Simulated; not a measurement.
# HC2: one candidate of a structure search, part 4 of 4

The task: take a trial cell of HC2 to zero force and stress.

DFT PBE+D3(BJ), scalar-relativistic, plane waves, PAW. Earlier steps stand in the parts before.

### Step 7. Full relaxation

The end of the coarse run is made exact in the group found at a tolerance of 0.06 Å and reduced to its primitive cell.

input.yaml

```yaml
crystal:
  lattice:
    - [-1.1771009364, 1.1771009364, 2.9927847688]
    - [1.1771009364, -1.1771009364, 2.9927847688]
    - [1.1771009364, 1.1771009364, -2.9927847688]
  atoms:
    - { symbol: H, position: [0.0, 0.0, 0.0] }
    - { symbol: C, position: [0.7748009474, 0.7748009474, 0.0] }
    - { symbol: C, position: [0.2251990526, 0.2251990526, 0.0] }
basis:
  ecutwfc: 420
kpoints:
  mp_grid: { grid: [28, 28, 28] }
hamiltonian:
  xc: pbe
  dispersion: d3bj
scf:
  occupations: { method: gaussian, width: 0.1 }
output:
  forces: true
  stress: true
  eigenvalues: true
  write_density: true
  write_potential: true
  elf: true
  volumetric_format: npy
relax:
  adjacent_minimum: "off"
  f_tol: 0.01
  max_steps: 80
  cell: { stress_tol: 0.05 }
```

The run is started by

```
$ dft run input.yaml --threads 1 --pin off --max-ram 2560MiB --backend cpu --events-out ev --progress --plain --runs-dir out
```

Standard output:

```text
Warning: RAYON_NUM_THREADS=1 ignored (pool sized by the plan → 1); use --threads N
Engine: dft, x86_64-unknown-linux-gnu
Pseudopotentials: kind: paw
Pseudopotential: H, paw, valence charge 1, recommended cutoff 420 eV (normal), H.paw
Pseudopotential: C, paw, valence charge 4, recommended cutoff 420 eV (normal), C.paw
Functional definition: PBE
  parameter kappa = 0.804
  parameter beta = 0.06672455060314922
  exchange = pbe_x(kappa = kappa, mu = beta*pi^2/3)
  correlation = pbe_c(beta = beta)
Crystal: 3 atoms, lattice volume = 16.587 Å³
Basis set: ecut = 420 eV, 311 PW (Γ), exchange–correlation on 48×48×48 points (8 copies of the dense FFT grid, shifted against one another)
Bands: 9, of which v1, the nominal top of the filled ones, is band 5 counted from 1 (4 counted from 0)
Symmetry: 16 space group operations
Space group: I4/mmm (ITA 139), of the structure as read, at distance tolerance 2.6e-5 Å
k-points: 1639 of 21952
Non-local potential: H, projectors of the file, l = 0: 2, l = 1: 1
Non-local potential: C, projectors of the file, l = 0: 2, l = 1: 2, l = 2: 1
PAW form: soft (Blöchl's): semilocal exchange-correlation on the pseudo side does not see the compensation charge
PAW one-centre angular grid: H, 110 points (default); XC on 64 Gauss nodes
PAW one-centre angular grid: C, 110 points (default); XC on 64 Gauss nodes
Initial density: superposition of atomic densities (neutral atoms: chi_scale 0, normalization atom), corrected by the library's trained network
Initial wavefunctions: pseudopotential atomic-orbital guess
Functional: x = pbe(κ = 0.804, μ = 0.2195149727645171), c = pbe(β = 0.06672455060314922)
SCF iter   1: F=—  HF=-513.030861 eV  |F-HF|=—  |Δ(HF+E_count)|=         —  Δρ=8.41e-3  dr2=8.61e-3  ethr=1.77e-3  ⟨swp⟩=4.9  Hψ=86523  notcnv=0
preconditioner: auto → none  [metal: Δε(μ)=0.010 eV  Ē_g=16.258 eV  σ=0.100 eV  W_gap=0.05  n_scr=2 (ndim 8)  ℏωp=27.4 eV  f_vac=0.000  D(μ)=0.66/eV (n_scr^D=2)  sad-step TF]
SCF iter   2: F=—  HF=-513.030676 eV  |F-HF|=—  |Δ(HF+E_count)|=   1.85e-4  Δρ=4.83e-3  dr2=3.46e-3  ethr=9.57e-5  ⟨swp⟩=1.0  Hψ=27863  notcnv=0
SCF iter   3: F=—  HF=-513.030560 eV  |F-HF|=—  |Δ(HF+E_count)|=   1.16e-4  Δρ=5.47e-4  dr2=4.49e-5  ethr=3.84e-5  ⟨swp⟩=2.6  Hψ=22285  notcnv=0
SCF iter   4: F=—  HF=-513.030573 eV  |F-HF|=—  |Δ(HF+E_count)|=   1.32e-5  Δρ=1.74e-4  dr2=3.10e-6  ethr=4.99e-7  ⟨swp⟩=2.8  Hψ=21792  notcnv=0
SCF iter   5: F=—  HF=-513.030572 eV  |F-HF|=—  |Δ(HF+E_count)|=   8.86e-7  Δρ=2.79e-5  dr2=1.01e-7  ethr=3.45e-8  ⟨swp⟩=2.0  Hψ=19338  notcnv=0  defer=16
SCF iter   6: F=-513.030572 eV  HF=-513.030572 eV  |F-HF|=1.88e-9  |Δ(HF+E_count)|=   2.38e-8  Δρ=4.69e-6  dr2=4.81e-9  ethr=1.11e-9  ⟨swp⟩=9.2  Hψ=85753  notcnv=0
SCF 1 converged in 6 iterations: F = -513.030572 eV  dr2 = 4.81e-9
relax step   1: F+E_penalty+E_count = -513.03057218 eV  Δ(F+E_penalty+E_count) = +0.000e0 eV  max|allowed force component| = 6.083e-2 eV/Å  Δτ_max = 0.0000 Å  P = -0.316 GPa  Ω = 16.587 Å³  (6 SCF iters, dr2 threshold 1.00e-7 eV, accepted)
Crystal: 3 atoms, lattice volume = 16.600 Å³
Initial density: handed on by an earlier stage of this run
Initial wavefunctions: those handed on with the density
iter 1 solved again at ethr=4.10e-7 eV; its pass at ethr=3.10e-3 eV (dr2=3.69e-5 eV) is discarded
SCF iter   1: F=—  HF=-513.031280 eV  |F-HF|=—  |Δ(HF+E_count)|=         —  Δρ=5.16e-4  dr2=3.13e-5  ethr=4.10e-7  ⟨swp⟩=2.1  Hψ=106472  notcnv=0
preconditioner: auto → none  [metal: Δε(μ)=0.002 eV  Ē_g=16.266 eV  σ=0.100 eV  W_gap=0.01  n_scr=2 (ndim 8)  ℏωp=27.3 eV  f_vac=0.000  D(μ)=0.65/eV (n_scr^D=2)]
SCF iter   2: F=—  HF=-513.031271 eV  |F-HF|=—  |Δ(HF+E_count)|=   9.63e-6  Δρ=1.85e-4  dr2=2.49e-6  ethr=3.48e-7  ⟨swp⟩=1.9  Hψ=18869  notcnv=0
iter 3 did not close the SCF: its close was put off for the readings that it lacked (scf_convergence_deferred on its scf_iter line)
SCF iter   3: F=-513.031272 eV  HF=-513.031271 eV  |F-HF|=1.16e-7  |Δ(HF+E_count)|=   6.04e-7  Δρ=4.84e-5  dr2=1.03e-7  ethr=2.76e-8  ⟨swp⟩=2.2  Hψ=19955  notcnv=0
iter 4 did not close the SCF: its close was put off for the readings that it lacked (scf_convergence_deferred on its scf_iter line)
SCF iter   4: F=-513.031272 eV  HF=-513.031272 eV  |F-HF|=5.39e-11  |Δ(HF+E_count)|=   1.21e-7  Δρ=1.74e-6  dr2=2.85e-10  ethr=1.14e-9  ⟨swp⟩=2.5  Hψ=20993  notcnv=0
iter 5 did not close the SCF: its close was put off for the readings that it lacked (scf_convergence_deferred on its scf_iter line)
SCF iter   5: F=-513.031272 eV  HF=-513.031272 eV  |F-HF|=3.75e-12  |Δ(HF+E_count)|=  2.31e-11  Δρ=2.57e-7  dr2=3.52e-12  ethr=3.16e-12  ⟨swp⟩=2.3  Hψ=21599  notcnv=0
SCF iter   6: F=-513.031272 eV  HF=-513.031272 eV  |F-HF|=1.14e-13  |Δ(HF+E_count)|=  4.55e-12  Δρ=2.02e-8  dr2=3.81e-14  ethr=1.00e-12  ⟨swp⟩=3.9  Hψ=54368  notcnv=0
SCF 2 converged in 6 iterations: F = -513.031272 eV  dr2 = 3.81e-14
relax step   2: F+E_penalty+E_count = -513.03127157 eV  Δ(F+E_penalty+E_count) = -6.994e-4 eV  max|allowed force component| = 1.960e-2 eV/Å  Δτ_max = 0.0028 Å  P = -0.104 GPa  Ω = 16.600 Å³  energy of the carried Pulay correction = -6.112e-5 eV  (6 SCF iters, dr2 threshold 3.00e-7 eV, accepted)
Crystal: 3 atoms, lattice volume = 16.610 Å³
iter 1 solved again at ethr=1.30e-7 eV; its pass at ethr=3.10e-3 eV (dr2=1.17e-5 eV) is discarded
SCF iter   1: F=—  HF=-513.031352 eV  |F-HF|=—  |Δ(HF+E_count)|=         —  Δρ=2.91e-4  dr2=9.77e-6  ethr=1.30e-7  ⟨swp⟩=2.1  Hψ=104111  notcnv=0
preconditioner: auto → none  [metal: Δε(μ)=0.007 eV  Ē_g=16.265 eV  σ=0.100 eV  W_gap=0.04  n_scr=2 (ndim 8)  ℏωp=27.3 eV  f_vac=0.000  D(μ)=0.64/eV (n_scr^D=2)]
SCF iter   2: F=—  HF=-513.031347 eV  |F-HF|=—  |Δ(HF+E_count)|=   4.39e-6  Δρ=1.09e-4  dr2=8.31e-7  ethr=1.09e-7  ⟨swp⟩=2.0  Hψ=19152  notcnv=0
iter 3 did not close the SCF: its close was put off for the readings that it lacked (scf_convergence_deferred on its scf_iter line)
SCF iter   3: F=-513.031348 eV  HF=-513.031348 eV  |F-HF|=4.27e-8  |Δ(HF+E_count)|=   2.86e-7  Δρ=2.94e-5  dr2=3.96e-8  ethr=9.24e-9  ⟨swp⟩=2.2  Hψ=20371  notcnv=0
iter 4 did not close the SCF: its close was put off for the readings that it lacked (scf_convergence_deferred on its scf_iter line)
SCF iter   4: F=-513.031348 eV  HF=-513.031348 eV  |F-HF|=1.25e-12  |Δ(HF+E_count)|=   4.45e-8  Δρ=7.86e-7  dr2=5.12e-11  ethr=4.40e-10  ⟨swp⟩=2.5  Hψ=21148  notcnv=0
iter 5 did not close the SCF: its close was put off for the readings that it lacked (scf_convergence_deferred on its scf_iter line)
SCF iter   5: F=-513.031348 eV  HF=-513.031348 eV  |F-HF|=1.02e-12  |Δ(HF+E_count)|=  7.05e-12  Δρ=1.04e-7  dr2=5.43e-13  ethr=1.00e-12  ⟨swp⟩=2.2  Hψ=20153  notcnv=0
SCF iter   6: F=-513.031348 eV  HF=-513.031348 eV  |F-HF|=4.55e-13  |Δ(HF+E_count)|=  1.02e-12  Δρ=1.06e-8  dr2=7.60e-15  ethr=1.00e-12  ⟨swp⟩=3.3  Hψ=51336  notcnv=0
SCF 3 converged in 6 iterations: F = -513.031348 eV  dr2 = 7.60e-15
relax step   3: F+E_penalty+E_count = -513.03134768 eV  Δ(F+E_penalty+E_count) = -7.611e-5 eV  max|allowed force component| = 1.103e-3 eV/Å  Δτ_max = 0.0015 Å  P = -0.008 GPa  Ω = 16.610 Å³  energy of the carried Pulay correction = -1.056e-4 eV  (6 SCF iters, dr2 threshold 3.00e-7 eV, accepted)
Initial wavefunctions: pseudopotential atomic-orbital guess (no wavefunctions were taken with the density)
iter 1 solved again at ethr=8.94e-8 eV; its pass at ethr=3.10e-3 eV (dr2=8.05e-6 eV) is discarded
SCF iter   1: F=—  HF=-513.031402 eV  |F-HF|=—  |Δ(HF+E_count)|=         —  Δρ=3.15e-5  dr2=1.60e-8  ethr=8.94e-8  ⟨swp⟩=3.3  Hψ=130335  notcnv=0
preconditioner: auto → none  [metal: Δε(μ)=0.006 eV  Ē_g=16.265 eV  σ=0.100 eV  W_gap=0.03  n_scr=2 (ndim 8)  ℏωp=27.3 eV  f_vac=0.000  D(μ)=0.64/eV (n_scr^D=2)]
SCF iter   2: F=—  HF=-513.031399 eV  |F-HF|=—  |Δ(HF+E_count)|=   2.57e-6  Δρ=1.61e-5  dr2=4.12e-9  ethr=1.78e-10  ⟨swp⟩=2.3  Hψ=21727  notcnv=0
iter 3 did not close the SCF: its close was put off for the readings that it lacked (scf_convergence_deferred on its scf_iter line)
SCF iter   3: F=-513.031399 eV  HF=-513.031399 eV  |F-HF|=4.09e-12  |Δ(HF+E_count)|=   3.22e-8  Δρ=3.24e-7  dr2=6.58e-12  ethr=4.57e-11  ⟨swp⟩=2.0  Hψ=22044  notcnv=0
iter 4 did not close the SCF: its close was put off for the readings that it lacked (scf_convergence_deferred on its scf_iter line)
SCF iter   4: F=-513.031399 eV  HF=-513.031399 eV  |F-HF|=3.41e-13  |Δ(HF+E_count)|=  5.00e-12  Δρ=6.79e-8  dr2=1.81e-13  ethr=1.00e-12  ⟨swp⟩=1.0  Hψ=14751  notcnv=0
iter 5 did not close the SCF: its close was put off for the readings that it lacked (scf_convergence_deferred on its scf_iter line)
SCF iter   5: F=-513.031399 eV  HF=-513.031399 eV  |F-HF|=1.14e-13  |Δ(HF+E_count)|=  5.68e-13  Δρ=1.32e-8  dr2=4.60e-15  ethr=1.00e-12  ⟨swp⟩=1.0  Hψ=14751  notcnv=0
iter 6 did not close the SCF: its close was put off for the readings that it lacked (scf_convergence_deferred on its scf_iter line)
SCF iter   6: F=-513.031399 eV  HF=-513.031399 eV  |F-HF|=1.14e-13  |Δ(HF+E_count)|=  1.14e-13  Δρ=3.00e-9  dr2=9.01e-16  ethr=1.00e-12  ⟨swp⟩=1.0  Hψ=14751  notcnv=0
SCF iter   7: F=-513.031399 eV  HF=-513.031399 eV  |F-HF|=1.14e-13  |Δ(HF+E_count)|=    0.00e0  Δρ=2.63e-10  dr2=4.09e-18  ethr=1.00e-12  ⟨swp⟩=2.0  Hψ=41391  notcnv=0
SCF 4 converged in 7 iterations: F = -513.031399 eV  dr2 = 4.09e-18
relax step   4: F+E_penalty+E_count = -513.03139906 eV  Δ(F+E_penalty+E_count) = -5.138e-5 eV  max|allowed force component| = 1.342e-3 eV/Å  Δτ_max = 0.0000 Å  P = -0.004 GPa  Ω = 16.610 Å³  stress off target by 6.35e-2 GPa  SCF on the basis re-selected at this cell (its energy is not comparable with the rows above)  (7 SCF iters)
basis re-selected at this cell: Δ(F+E_penalty+E_count) = -5.138e-5 eV, ΔP = +0.003 GPa vs the last step (what re-selecting the basis moved, of the pressure what is left beyond the Pulay correction that the steps carried, after the strain that the cell walked since its last selection, with what the two solves' SCF thresholds leave and, on support functions, any second-order correction that the steps lacked; it is no measure of the basis error at this ecutwfc). This SCF's stress stands 6.35e-2 GPa from its target on what of the cell is left free (relax.cell.stress_tol is 5.00e-2 GPa) and its largest allowed force component is 1.34e-3 eV/Å (relax.f_tol is 1.00e-2 eV/Å): not within both, so this SCF does not close the relaxation
Crystal: 3 atoms, lattice volume = 16.608 Å³
iter 1 solved again at ethr=1.18e-9 eV; its pass at ethr=3.10e-3 eV (dr2=1.06e-7 eV) is discarded
SCF iter   1: F=—  HF=-513.031408 eV  |F-HF|=—  |Δ(HF+E_count)|=         —  Δρ=2.59e-5  dr2=8.77e-8  ethr=1.18e-9  ⟨swp⟩=2.1  Hψ=103981  notcnv=0
preconditioner: auto → none  [metal: Δε(μ)=0.005 eV  Ē_g=16.266 eV  σ=0.100 eV  W_gap=0.03  n_scr=2 (ndim 8)  ℏωp=27.3 eV  f_vac=0.000  D(μ)=0.64/eV (n_scr^D=2)]
iter 2 did not close the SCF: its close was put off for the readings that it lacked (scf_convergence_deferred on its scf_iter line)
SCF iter   2: F=-513.031406 eV  HF=-513.031406 eV  |F-HF|=1.31e-9  |Δ(HF+E_count)|=   2.52e-6  Δρ=1.07e-5  dr2=9.84e-9  ethr=9.75e-10  ⟨swp⟩=2.0  Hψ=20139  notcnv=0
iter 3 did not close the SCF: its close was put off for the readings that it lacked (scf_convergence_deferred on its scf_iter line)
SCF iter   3: F=-513.031406 eV  HF=-513.031406 eV  |F-HF|=3.08e-10  |Δ(HF+E_count)|=   2.65e-9  Δρ=2.69e-6  dr2=4.23e-10  ethr=1.09e-10  ⟨swp⟩=2.3  Hψ=21763  notcnv=0
iter 4 did not close the SCF: its close was put off for the readings that it lacked (scf_convergence_deferred on its scf_iter line)
SCF iter   4: F=-513.031406 eV  HF=-513.031406 eV  |F-HF|=3.41e-13  |Δ(HF+E_count)|=  3.31e-10  Δρ=8.16e-8  dr2=4.21e-13  ethr=4.70e-12  ⟨swp⟩=2.2  Hψ=20961  notcnv=0
iter 5 did not close the SCF: its close was put off for the readings that it lacked (scf_convergence_deferred on its scf_iter line)
SCF iter   5: F=-513.031406 eV  HF=-513.031406 eV  |F-HF|=0.00e0  |Δ(HF+E_count)|=  3.41e-13  Δρ=1.27e-8  dr2=7.81e-15  ethr=1.00e-12  ⟨swp⟩=1.0  Hψ=14751  notcnv=0
SCF iter   6: F=-513.031406 eV  HF=-513.031406 eV  |F-HF|=0.00e0  |Δ(HF+E_count)|=  1.14e-13  Δρ=1.48e-9  dr2=1.03e-16  ethr=1.00e-12  ⟨swp⟩=2.7  Hψ=45549  notcnv=0
SCF 5 converged in 6 iterations: F = -513.031406 eV  dr2 = 1.03e-16
relax step   5: F+E_penalty+E_count = -513.03140551 eV  Δ(F+E_penalty+E_count) = -6.458e-6 eV  max|allowed force component| = 8.863e-5 eV/Å  Δτ_max = 0.0001 Å  P = +0.001 GPa  Ω = 16.608 Å³  energy of the carried Pulay correction = +5.515e-6 eV  (6 SCF iters, accepted)
iter 1 solved again at ethr=9.08e-8 eV; its pass at ethr=3.10e-3 eV (dr2=8.17e-6 eV) is discarded
SCF iter   1: F=—  HF=-513.031404 eV  |F-HF|=—  |Δ(HF+E_count)|=         —  Δρ=1.11e-6  dr2=2.73e-11  ethr=9.08e-8  ⟨swp⟩=3.3  Hψ=130248  notcnv=0
eigensolver tolerance schedule: the retry pair's looser diagonalisation over-reported the residual by 298870.53 of it (diagonalisation noise at an unbounded share of the residual, at the tolerance the schedule requests for it); recorded, not acted on — ethr = c·dr2/N_el stays at c = 1.0e-1
SCF iter   2: F=—  HF=-513.031401 eV  |F-HF|=—  |Δ(HF+E_count)|=   2.75e-6  Δρ=5.09e-7  dr2=5.28e-12  ethr=1.00e-12  ⟨swp⟩=3.2  Hψ=27518  notcnv=0
iter 3 did not close the SCF: its close was put off for the readings that it lacked (scf_convergence_deferred on its scf_iter line)
SCF iter   3: F=-513.031401 eV  HF=-513.031401 eV  |F-HF|=5.57e-12  |Δ(HF+E_count)|=  2.42e-11  Δρ=2.18e-7  dr2=8.78e-13  ethr=1.00e-12  ⟨swp⟩=1.0  Hψ=14751  notcnv=0
iter 4 did not close the SCF: its close was put off for the readings that it lacked (scf_convergence_deferred on its scf_iter line)
SCF iter   4: F=-513.031401 eV  HF=-513.031401 eV  |F-HF|=0.00e0  |Δ(HF+E_count)|=  5.80e-12  Δρ=7.04e-9  dr2=3.46e-15  ethr=1.00e-12  ⟨swp⟩=1.0  Hψ=14751  notcnv=0
iter 5 did not close the SCF: its close was put off for the readings that it lacked (scf_convergence_deferred on its scf_iter line)
SCF iter   5: F=-513.031401 eV  HF=-513.031401 eV  |F-HF|=1.14e-13  |Δ(HF+E_count)|=    0.00e0  Δρ=2.84e-9  dr2=3.79e-16  ethr=1.00e-12  ⟨swp⟩=1.0  Hψ=14751  notcnv=0
iter 6 did not close the SCF: its close was put off for the readings that it lacked (scf_convergence_deferred on its scf_iter line)
SCF iter   6: F=-513.031401 eV  HF=-513.031401 eV  |F-HF|=2.27e-13  |Δ(HF+E_count)|=  1.14e-13  Δρ=1.17e-9  dr2=1.05e-16  ethr=1.00e-12  ⟨swp⟩=1.0  Hψ=14751  notcnv=0
SCF iter   7: F=-513.031401 eV  HF=-513.031401 eV  |F-HF|=1.14e-13  |Δ(HF+E_count)|=  2.27e-13  Δρ=2.28e-10  dr2=3.45e-18  ethr=1.00e-12  ⟨swp⟩=1.5  Hψ=37612  notcnv=0
SCF 6 converged in 7 iterations: F = -513.031401 eV  dr2 = 3.45e-18
relax step   6: F+E_penalty+E_count = -513.03140110 eV  Δ(F+E_penalty+E_count) = +4.417e-6 eV  max|allowed force component| = 7.857e-5 eV/Å  Δτ_max = 0.0000 Å  P = +0.000 GPa  Ω = 16.608 Å³  stress off target by 9.13e-4 GPa  SCF on the basis re-selected at this cell (its energy is not comparable with the rows above)  (7 SCF iters)
basis re-selected at this cell: Δ(F+E_penalty+E_count) = +4.417e-6 eV, ΔP = -0.000 GPa vs the last step (what re-selecting the basis moved, of the pressure what is left beyond the Pulay correction that the steps carried, after the strain that the cell walked since its last selection, with what the two solves' SCF thresholds leave and, on support functions, any second-order correction that the steps lacked; it is no measure of the basis error at this ecutwfc). This SCF's stress stands 9.13e-4 GPa from its target on what of the cell is left free (relax.cell.stress_tol is 5.00e-2 GPa) and its largest allowed force component is 7.86e-5 eV/Å (relax.f_tol is 1.00e-2 eV/Å): within both
SCF converged after 7 iterations
Free energy (F): -513.031401 eV
Harris-Foulkes:  -513.031401 eV  (|F-HF|=1.14e-13)
Internal energy: -513.028176 eV  (E = F + TS)
E sigma→0 (E₀):  -513.029789 eV
Entropy (-TS):   -0.003225 eV (-1.075 meV/atom)
Fermi energy:    9.070306 eV
--- Per-component energies (eV) ---
  E_band       = 10.743759
  E_kinetic    = 187.809449
  E_local      = -180.686569  (includes V_loc(G=0)·N_el)
  E_nonlocal   = 55.898766
  E_hartree    = 44.831132
  E_xc         = -104.510064
  E_vxc        = -130.078933  (∫ρ·V_xc dr)
  E_paw        = -197.309226  (= ΣΔE_a)
  E_vpaw       = -11.860085  (= ΣTr[D̂ρ^β])
  E_aug_tail   = -0.001132  (compensation charges beyond the density's cutoff)
  E_ewald      = -318.665696
  E_disp       = -0.394836  (pairwise vdW)
  E_smearing   = -0.003225  (= −TS)
  E_closure    = 0.000000  (closes the sum)
  Σ components = -513.031401   (vs F -513.031401, Δ=0.00e0)
--- Forces (eV/Å), atoms counted from 1 ---
  atom   1  H      0.00000000     0.00000000     0.00000000
  atom   2  C      0.00000000    -0.00000000    -0.00007857
  atom   3  C      0.00000000     0.00000000     0.00007857
  max |Σ_I F_I| component: 4.45e-18 eV/Å
--- Stress (GPa, compression-positive) ---
       -0.000242       0.000000       0.000000
        0.000000      -0.000242       0.000000
        0.000000       0.000000       0.000913
  P = ⅓ Tr σ = 0.0001 GPa (0.001 kbar)
--- Band table (eV; the first three rows and the last of 1639) ---
  k-point 0: bands = ["-10.6123", "3.7140", "5.3822", "6.7422", "6.7422", "15.4527", "18.8801", "21.5929", "21.5929"]
  k-point 1: bands = ["-10.5572", "3.7689", "5.3862", "6.5897", "6.6415", "15.6199", "18.6843", "21.4843", "21.5376"]
  k-point 2: bands = ["-10.3920", "3.9335", "5.3968", "6.1652", "6.3654", "16.0963", "18.2110", "21.0360", "21.3602"]
  k-point 1638: bands = ["-9.2429", "-3.1359", "6.4664", "6.4664", "13.5195", "15.4445", "21.3404", "22.0022", "22.4090"]
--- Relaxed structure (4 steps of the walk, 4 accepted, 2 SCFs on fresh bases) ---
  F+E_penalty+E_count = -513.03140110 eV   max|allowed force component| = 7.857e-5 eV/Å   (the final SCF, on the basis selected at the relaxed cell)
  cell:  # Å, volume = 16.6078 Å³
    - [-1.174823230575504, 1.174823230575504, 3.0082089683121573]
    - [1.174823230575504, -1.174823230575504, 3.0082089683121573]
    - [1.174823230575504, 1.174823230575504, -3.0082089683121573]
  atoms:
    - { symbol: H, position: [3.622720162800854e-20, 3.6227201628008545e-20, 5.448553288642513e-35] }
    - { symbol: C, position: [0.7755080114193749, 0.7755080114193749, -5.7425612954511925e-34] }
    - { symbol: C, position: [0.2244919885806252, 0.2244919885806252, -1.844575430156079e-34] }
```

Wall time 5.3 min (1 thread of Intel Xeon at 2.50GHz (Skylake/Cascade Lake), shared host); peak memory 0.64 GiB.

Relaxation path:

| step | E - E(step 1) (eV/cell) | largest force component (eV/Å) | pressure (GPa) | volume (Å³) |
| --- | --- | --- | --- | --- |
| 1 | 0.0000 | 0.0608 | -0.32 | 16.59 |
| 2 | -0.0007 | 0.0196 | -0.10 | 16.60 |
| 3 | -0.0008 | 0.0011 | -0.01 | 16.61 |
| 4 | -0.0008 | 0.0013 | 0.00 | 16.61 |
| 5 | -0.0008 | 0.0001 | 0.00 | 16.61 |
| 6 | -0.0008 | 0.0001 | 0.00 | 16.61 |

Step 1 is the start. Steps 4, 6 each repeat the geometry before them on a plane-wave basis chosen anew, so the energy can jump there without any move.

Lengths and angles in the start's conventional setting:

|  | before | after | change |
| --- | --- | --- | --- |
| a (Å) | 2.354 | 2.350 | -0.2 % |
| b (Å) | 2.354 | 2.350 | -0.2 % |
| c (Å) | 5.986 | 6.016 | +0.5 % |
| volume (Å³/atom) | 5.53 | 5.54 | +0.1 % |
| shortest distance (Å) | 1.348 | 1.351 | +0.2 % |
| space group (0.01 Å) | I4/mmm | I4/mmm | same |

Forces and stress were held to the start's 16 operations: a distortion of lower symmetry was not tested.

Axes a, b and c in the maps are those of this run's conventional cell (a, b, c = 2.350, 2.350, 6.016 Å).

Density in a lattice plane of the grid's cell (edges 2.35 and 6.02 Å, at 0.000 of the third edge), which holds H and C.

Values in e/Å³, 12 rows by 6 columns:
```
1.03 0.62 0.22 0.11 0.22 0.62
1.68 1.25 0.51 0.28 0.51 1.25
1.63 1.54 0.73 0.42 0.73 1.54
0.83 0.67 0.38 0.28 0.38 0.67
0.16 0.14 0.12 0.11 0.12 0.14
0.05 0.05 0.06 0.07 0.06 0.05
0.16 0.14 0.12 0.11 0.12 0.14
0.83 0.67 0.38 0.28 0.38 0.67
1.63 1.54 0.73 0.42 0.73 1.54
1.68 1.25 0.51 0.28 0.51 1.25
1.03 0.62 0.22 0.11 0.22 0.62
1.81 0.62 0.15 0.07 0.15 0.62
```
Columns run along the first of these edges and rows up along the second, over one cell in 6 and 12 even steps from the bottom left corner. Atoms in the plane (fractional): H at (0.00, 0.00), C at (0.00, 0.78), C at (0.00, 0.22).

ELF in the same plane.

Ten even steps from '0' (0.02) to '9' (0.97):
```
9973000379
9874101478
6764101467
1255212552
0265212562
5665212566
6653101356
3321000123
0000000000
0000000000
0000000000
3321000123
6653101356
5665212566
0265212562
1255212552
6764101467
9874101478
9973000379
9973000379
```
Columns run along the first of these edges and rows up along the second, over one cell in 10 and 20 even steps from the bottom left corner. Atoms in the plane (fractional): H at (0.00, 0.00), C at (0.00, 0.78), C at (0.00, 0.22).

Both are smooth fields of the valence electrons: close to the nuclei they are not physical.

Maxima of ELF outside the ion cores: 0.97 at H; 0.84 on the C–C line, 0.8 Å from C.

### Step 8. Summary of results

The summary covers parts 1 to 4. Changes of volume or cell count from the first structure of part 1.

| quantity | value |
| --- | --- |
| symmetry at the end (tolerance 0.05 Å) | space group I4/mmm (No. 139) |
| conventional cell | a = 2.350 Å, b = 2.350 Å, c = 6.016 Å, α = 90.00°, β = 90.00°, γ = 90.00° |
| volume | 5.54 Å³/atom |
| energy over the elements (uncorrected; H, N, O, F and Cl as molecules) | +1.67 eV/atom |
| gap on the mesh | none (metal) |

In words: The symmetry goes from space group Cmcm (No. 63) to space group I4/mmm (No. 139), and the volume per atom shrinks by 53.7 % from the first guess. With a positive formation energy it can't be a ground state. No finished test with a distortion of lower symmetry is shown, so the end may be a saddle point. Near these geometries the D3 coefficients change with coordination, as the log warns; steps in energy, slope or pressure can stem from that. Other magnetic orders were not searched.
